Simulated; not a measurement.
# SbAs: single points about a listed cell, part 2 of 2

How do energy, forces, pressure and gap of SbAs change under moves of single atoms, random distortions, further strains and shifts, swapped elements? Each case is one self-consistent run.

DFT PBE, scalar-relativistic, plane waves, PAW. Earlier steps stand in the parts before.

### 5 Variant: basis.precision f64, eigensolver.kind davidson, n_extra_bands 4

input.yaml reads:

```yaml
crystal:
  lattice:
    - [2.1377284414, 1.2342180911, 3.836633935]
    - [-2.1377284414, 1.2342180911, 3.836633935]
    - [0.0, -2.4684361823, 3.836633935]
  atoms:
    - { symbol: Sb, position: [0.5, 0.5, 0.5] }
    - { symbol: Bi, position: [0.0, 0.0, 0.0] }
basis:
  ecutwfc: 420
  precision: f64
kpoints:
  mp_grid: { grid: [12, 12, 12] }
hamiltonian:
  xc: pbe
scf:
  occupations: { method: gaussian, width: 0.1 }
  eigensolver: { kind: davidson }
  n_extra_bands: 4
output:
  forces: true
  eigenvalues: true
  stress: true
```

Command:

```sh
$ dft run input.yaml --threads 1 --pin off --max-ram 1331MiB --backend cpu --events-out ev --progress --plain --runs-dir out
```

What it wrote, cut to the lines that bear on the results:

```text
Warning: RAYON_NUM_THREADS=1 ignored (pool sized by the plan → 1); use --threads N
scf.n_extra_bands = 4 over 15 filled bands (N_el = 30.0): the run solves 19 bands
[...]
Pseudopotentials: kind: paw
Pseudopotential: Sb, paw, valence charge 15, recommended cutoff 420 eV (normal), Sb.paw
Pseudopotential: Bi, paw, valence charge 15, recommended cutoff 420 eV (normal), Bi.paw
Functional definition: PBE
[...]
Crystal: 2 atoms, lattice volume = 60.736 Å³
Basis set: ecut = 420 eV, 1183 PW (Γ), exchange–correlation on 64×64×64 points (8 copies of the dense FFT grid, shifted against one another)
Bands: 19, of which v1, the nominal top of the filled ones, is band 15 counted from 1 (14 counted from 0)
Symmetry: 12 space group operations
Space group: R-3m (ITA 166), of the structure as read, at distance tolerance 3.9e-5 Å
k-points: 189 of 1728
[...]
SCF iter   6: F=-18880.879506 eV  HF=-18880.879506 eV  |F-HF|=3.80e-9  |Δ(HF+E_count)|=   1.51e-8  Δρ=2.93e-6  dr2=6.04e-9  ethr=2.15e-10  ⟨swp⟩=3.0  Hψ=8284  notcnv=0  defer=4
[...]
SCF converged after 6 iterations
Free energy (F): -18880.879506 eV
[...]
E sigma→0 (E₀):  -18880.877242 eV
Entropy (-TS):   -0.004527 eV (-2.264 meV/atom)
Fermi energy:    10.846094 eV
[...]
--- Forces (eV/Å), atoms counted from 1 ---
  atom   1  Sb    -0.00000000     0.00000000    -0.00000000
  atom   2  Bi     0.00000000    -0.00000000     0.00000000
[...]
--- Stress (GPa, compression-positive) ---
        4.794676       0.000000       0.000000
        0.000000       4.794676       0.000000
        0.000000       0.000000       3.022018
  P = ⅓ Tr σ = 4.2038 GPa (42.038 kbar)
--- Band table (eV; the first three rows and the last of 189) ---
  k-point 0: bands = ["-18.0466", "-18.0466", "-18.0415", "-18.0243", "-18.0243", "-12.0852", "-12.0850", "-12.0850", "-12.0769", "-12.0769", "-2.3387", "5.1239", "8.5611", "9.7084", "9.7084", "14.1539", "14.1539", "14.5573", "15.3701"]
[...]
```

Wall time 8.2 s (1 thread of an x86-64 CPU, shared host); peak memory 0.48 GiB.

```csv
run,ending,energy change,pressure (GPa),gap (eV),force (eV/Å),cycles,time
step 4,converged,0,4.2,0.00,0.00,6,5.9 s
variant,converged,0.0 meV/atom,4.2,0.00,0.00,6,8.2 s
```

Energy and cycle count are those of the reference, so the change (arithmetic precision and solver) left the result and the number of cycles as they were.

### 6 One atom moved

What differs from the listed cell: atom 2 (As) moved by 0.37 Å.

input.yaml reads:

```yaml
crystal:
  lattice:
    - [2.0127488605, 1.1620610964, 3.61233]
    - [-2.0127488605, 1.1620610964, 3.61233]
    - [0.0, -2.3241221929, 3.61233]
  atoms:
    - { symbol: Sb, position: [0.5, 0.5, 0.5] }
    - { symbol: As, position: [0.0721449952, -0.1054926659, 0.005476463] }
basis:
  ecutwfc: 420
kpoints:
  mp_grid: { grid: [12, 12, 12] }
hamiltonian:
  xc: pbe
scf:
  occupations: { method: gaussian, width: 0.1 }
output:
  forces: true
  stress: true
  eigenvalues: true
```

Command:

```sh
$ dft run input.yaml --threads 1 --pin off --max-ram 1331MiB --backend cpu --events-out ev --progress --plain --runs-dir out
```

What it wrote, cut to the lines that bear on the results:

```text
Warning: RAYON_NUM_THREADS=1 ignored (pool sized by the plan → 1); use --threads N
[...]
[... 4 set-up lines as earlier in the session ...]
[...]
Crystal: 2 atoms, lattice volume = 50.694 Å³
Basis set: ecut = 420 eV, 1003 PW (Γ), exchange–correlation on 60×60×60 points (8 copies of the dense FFT grid, shifted against one another)
Bands: 19, of which v1, the nominal top of the filled ones, is band 15 counted from 1 (14 counted from 0)
[... 2 set-up lines as earlier in the session ...]
k-points: 868 of 1728 (time reversal used)
[...]
SCF iter   1: F=—  HF=-11340.509753 eV  |F-HF|=—  |Δ(HF+E_count)|=         —  Δρ=1.93e-3  dr2=2.70e-3  ethr=1.77e-3  ⟨swp⟩=5.6  Hψ=81423  notcnv=0
[...]
SCF iter   7: F=-11340.508562 eV  HF=-11340.508562 eV  |F-HF|=1.59e-9  |Δ(HF+E_count)|=   6.02e-9  Δρ=4.79e-6  dr2=1.40e-8  ethr=3.33e-10  ⟨swp⟩=4.1  Hψ=51176  notcnv=0
[...]
SCF converged after 7 iterations
Free energy (F): -11340.508562 eV
[...]
E sigma→0 (E₀):  -11340.507259 eV
Entropy (-TS):   -0.002606 eV (-1.303 meV/atom)
Fermi energy:    10.305464 eV
[...]
--- Forces (eV/Å), atoms counted from 1 ---
  atom   1  Sb     0.42633828     0.05611846    -0.01023771
  atom   2  As    -0.42632735    -0.05612235     0.01023335
[...]
--- Stress (GPa, compression-positive) ---
        5.837435      -0.351133      -1.104890
       -0.351133       1.545915      -1.064643
       -1.104890      -1.064643      -1.869137
  P = ⅓ Tr σ = 1.8381 GPa (18.381 kbar)
--- Band table (eV; the first three rows and the last of 868) ---
  k-point 0: bands = ["-25.3764", "-25.3748", "-25.3613", "-25.3451", "-25.3418", "-18.8799", "-18.8775", "-18.8635", "-18.8592", "-18.8535", "-3.1811", "5.2778", "7.6749", "8.9287", "9.2932", "12.9856", "13.3453", "14.2728", "15.5342"]
[...]
```

It took 40 s on 1 thread of an x86-64 CPU, shared host; peak memory 1.1 GiB.

### 7 A change within a subgroup

The change: strain xx, yy, zz, yz, xz, xy = -0.8, +6.2, -1.0, -0.5, -0.9, -6.0 %; atoms moved by 0.03 Å root mean square, at most 0.03 Å.

input.yaml reads:

```yaml
crystal:
  lattice:
    - [1.8952813166, 1.0942498647, 3.5510809153]
    - [-2.0994616018, 1.3357797279, 3.5871493749]
    - [0.1070808548, -2.486056831, 3.5871387127]
  atoms:
    - { symbol: Sb, position: [0.4913862673, 0.5042943075, 0.5042943075] }
    - { symbol: As, position: [0.0086137327, -0.0042943075, -0.0042943075] }
basis:
  ecutwfc: 420
kpoints:
  mp_grid: { grid: [12, 10, 10] }
hamiltonian:
  xc: pbe
scf:
  occupations: { method: gaussian, width: 0.1 }
output:
  forces: true
  stress: true
  eigenvalues: true
```

Command:

```sh
$ dft run input.yaml --threads 1 --pin off --max-ram 1331MiB --backend cpu --events-out ev --progress --plain --runs-dir out
```

What it wrote, cut to the lines that bear on the results:

```text
Warning: 1 symmetry operations that the atoms keep within the bar at which the run's group was sought (crystal.symmetry.tolerance 1.0e-5, or twice it) were not taken beside the 1 unitary ones that the detection took (of a slab, those that keep its plane). If the more symmetric cell is [...]
Warning: RAYON_NUM_THREADS=1 ignored (pool sized by the plan → 1); use --threads N
[...]
[... 4 set-up lines as earlier in the session ...]
[...]
Crystal: 2 atoms, lattice volume = 52.671 Å³
Basis set: ecut = 420 eV, 1053 PW (Γ), exchange–correlation on 60×60×60 points (8 copies of the dense FFT grid, shifted against one another)
Bands: 19, of which v1, the nominal top of the filled ones, is band 15 counted from 1 (14 counted from 0)
[... 2 set-up lines as earlier in the session ...]
k-points: 604 of 1200 (time reversal used)
[...]
SCF iter   1: F=—  HF=-11340.400255 eV  |F-HF|=—  |Δ(HF+E_count)|=         —  Δρ=1.12e-3  dr2=1.07e-3  ethr=1.77e-3  ⟨swp⟩=5.7  Hψ=56225  notcnv=0
[...]
SCF iter   6: F=-11340.399075 eV  HF=-11340.399075 eV  |F-HF|=2.25e-8  |Δ(HF+E_count)|=   1.86e-7  Δρ=1.09e-5  dr2=7.88e-8  ethr=3.33e-10  ⟨swp⟩=3.1  Hψ=46902  notcnv=0
[...]
SCF converged after 6 iterations
Free energy (F): -11340.399075 eV
[...]
E sigma→0 (E₀):  -11340.396555 eV
Entropy (-TS):   -0.005040 eV (-2.520 meV/atom)
Fermi energy:    9.694144 eV
[...]
--- Forces (eV/Å), atoms counted from 1 ---
  atom   1  Sb    -0.03288440    -0.01898333     0.00661520
  atom   2  As     0.03288561     0.01898404    -0.00661523
[...]
--- Stress (GPa, compression-positive) ---
       -0.442841       3.151237      -1.340044
        3.151237      -4.081602      -0.773889
       -1.340044      -0.773889      -4.452220
  P = ⅓ Tr σ = -2.9922 GPa (-29.922 kbar)
--- Band table (eV; the first three rows and the last of 604) ---
  k-point 0: bands = ["-25.9476", "-25.9445", "-25.9283", "-25.9181", "-25.9123", "-19.5166", "-19.5152", "-19.5128", "-19.5074", "-19.5066", "-3.3631", "4.3213", "7.2801", "8.1207", "8.9771", "12.6040", "12.9293", "14.3928", "14.7172"]
[...]
```

Run time: 25 s. Hardware: 1 thread of an x86-64 CPU, shared host; peak memory 0.88 GiB.

### 8 One element swapped, cell strained: Sb → Bi, first probe

What differs from the listed cell: Bi takes all sites of Sb, and lengths are scaled by 1.021 as a first guess of the size; strain xx, yy, zz, yz, xz, xy = -3.0, -3.0, -3.0, +0.0, +0.0, +0.0 %.

input.yaml reads:

```yaml
crystal:
  lattice:
    - [1.9938257915, 1.1511358574, 3.5783683015]
    - [-1.9938257915, 1.1511358574, 3.5783683015]
    - [0.0, -2.3022717149, 3.5783683015]
  atoms:
    - { symbol: Bi, position: [0.5, 0.5, 0.5] }
    - { symbol: As, position: [0.0, 0.0, 0.0] }
basis:
  ecutwfc: 420
kpoints:
  mp_grid: { grid: [6, 6, 6] }
hamiltonian:
  xc: pbe
scf:
  occupations: { method: gaussian, width: 0.1 }
output:
  forces: true
  stress: true
  eigenvalues: true
```

Command:

```sh
$ dft run input.yaml --threads 1 --pin off --max-ram 1331MiB --backend cpu --events-out ev --progress --plain --runs-dir out
```

What it wrote, cut to the lines that bear on the results:

```text
Warning: RAYON_NUM_THREADS=1 ignored (pool sized by the plan → 1); use --threads N
[...]
[... 4 set-up lines as earlier in the session ...]
[...]
Crystal: 2 atoms, lattice volume = 49.278 Å³
Basis set: ecut = 420 eV, 965 PW (Γ), exchange–correlation on 60×60×60 points (8 copies of the dense FFT grid, shifted against one another)
Bands: 19, of which v1, the nominal top of the filled ones, is band 15 counted from 1 (14 counted from 0)
[... 1 set-up line as earlier in the session ...]
Space group: R-3m (ITA 166), of the structure as read, at distance tolerance 3.7e-5 Å
k-points: 32 of 216
[...]
SCF iter   1: F=—  HF=-17252.467678 eV  |F-HF|=—  |Δ(HF+E_count)|=         —  Δρ=1.85e-3  dr2=2.48e-3  ethr=1.77e-3  ⟨swp⟩=5.5  Hψ=2780  notcnv=0
[...]
SCF iter   7: F=-17252.466042 eV  HF=-17252.466042 eV  |F-HF|=5.28e-10  |Δ(HF+E_count)|=   2.84e-8  Δρ=3.14e-6  dr2=5.32e-9  ethr=3.33e-10  ⟨swp⟩=5.2  Hψ=2250  notcnv=0
[...]
SCF converged after 7 iterations
Free energy (F): -17252.466042 eV
[...]
E sigma→0 (E₀):  -17252.463452 eV
Entropy (-TS):   -0.005180 eV (-2.590 meV/atom)
Fermi energy:    12.258747 eV
[...]
--- Forces (eV/Å), atoms counted from 1 ---
  atom   1  Bi     0.00000000     0.00000000    -0.00000000
  atom   2  As     0.00000000     0.00000000    -0.00000000
[...]
--- Stress (GPa, compression-positive) ---
        9.471987       0.000000      -0.000000
       -0.000000       9.471987       0.000000
       -0.000000       0.000000       5.838471
  P = ⅓ Tr σ = 8.2608 GPa (82.608 kbar)
--- Band table (eV; the first three rows and the last of 32) ---
  k-point 0: bands = ["-23.2893", "-23.2859", "-23.2859", "-23.2570", "-23.2570", "-10.9411", "-10.9411", "-10.9395", "-10.9267", "-10.9267", "-2.2617", "6.1424", "9.6140", "10.8638", "10.8638", "16.1576", "16.1576", "16.5302", "17.2150"]
[...]
```

It took 1.5 s on 1 thread of an x86-64 CPU, shared host; peak memory 0.38 GiB.

### 9 Substitution of an element, cell strained: Sb → Bi

Edit input.yaml of step 8 so:

```diff
@@ -11,3 +11,3 @@
 kpoints:
-  mp_grid: { grid: [6, 6, 6] }
+  mp_grid: { grid: [12, 12, 12] }
 hamiltonian:
@@ -20 +20,2 @@
   eigenvalues: true
+  populations: true
```

Command:

```sh
$ dft run input.yaml --threads 1 --pin off --max-ram 1331MiB --backend cpu --events-out ev --progress --plain --runs-dir out
```

What it wrote, cut to the lines that bear on the results:

```text
Warning: RAYON_NUM_THREADS=1 ignored (pool sized by the plan → 1); use --threads N
[...]
[... 4 set-up lines as earlier in the session ...]
[...]
Crystal: 2 atoms, lattice volume = 49.278 Å³
Basis set: ecut = 420 eV, 965 PW (Γ), exchange–correlation on 60×60×60 points (8 copies of the dense FFT grid, shifted against one another)
Bands: 19, of which v1, the nominal top of the filled ones, is band 15 counted from 1 (14 counted from 0)
[... 2 set-up lines as earlier in the session ...]
k-points: 189 of 1728
[...]
SCF iter   1: F=—  HF=-17252.477847 eV  |F-HF|=—  |Δ(HF+E_count)|=         —  Δρ=1.28e-3  dr2=9.86e-4  ethr=1.77e-3  ⟨swp⟩=5.5  Hψ=16558  notcnv=0
[...]
SCF converged after 6 iterations
Free energy (F): -17252.476661 eV
[...]
E sigma→0 (E₀):  -17252.474630 eV
Entropy (-TS):   -0.004063 eV (-2.032 meV/atom)
Fermi energy:    12.163747 eV
[...]
--- Forces (eV/Å), atoms counted from 1 ---
  atom   1  Bi     0.00000000    -0.00000000     0.00000000
  atom   2  As     0.00000000     0.00000000    -0.00000000
[...]
--- Stress (GPa, compression-positive) ---
        9.306732       0.000000      -0.000000
       -0.000000       9.306732       0.000000
       -0.000000       0.000000       5.981304
  P = ⅓ Tr σ = 8.1983 GPa (81.983 kbar)
--- Band table (eV; the first three rows and the last of 189) ---
  k-point 0: bands = ["-23.3090", "-23.3063", "-23.3063", "-23.2802", "-23.2802", "-10.9249", "-10.9249", "-10.9232", "-10.9102", "-10.9102", "-2.2610", "6.1409", "9.6127", "10.8597", "10.8597", "16.1598", "16.1598", "16.5327", "17.2165"]
[...]
--- Löwdin populations: 2 sites ---
  site symbol       q [e]
     0     Bi     14.5508
     1     As     15.3715
  spilling = 0.002589 (of n_electrons = 30.000000)
```

It took 7.9 s on 1 thread of an x86-64 CPU, shared host; peak memory 0.48 GiB.

By site:

```csv
atom,Löwdin electrons
Bi1,14.55
As2,15.37
```

### 10 All points side by side

What follows sums up all 2 parts.

```
step                                                case  energy (meV/atom)  pressure (GPa)  largest force (eV/Å)  gap on the mesh (eV)
   2              random moves and strain, cell strained               +0.0            -2.2                  0.46                  0.00
   4         one element swapped, cell strained: As → Bi                n/a             4.2                  0.00                  0.00
   6                                      one atom moved               -4.9             1.8                  0.43                  0.00
   7                          a change within a subgroup             +50.5*            -3.0                  0.04                  0.00
   9  substitution of an element, cell strained: Sb → Bi                n/a             8.2                  0.00                  0.00
```

Energies are counted from step 2, with the smearing taken to zero; a star marks another k mesh, which can shift energies by itself, so starred rows don't rank against the others. Other atoms or functionals have another zero of energy (n/a). A gap of 0.00 means none on the mesh at this level.

What this shows: Among the distorted cells of the listed formula and level the largest force, 0.46 eV/Å, comes in step 2, shared by 2 atoms. The distorted cells of the listed formula and level show no gap on the mesh. Spin-orbit coupling is left out for Bi, Sb.
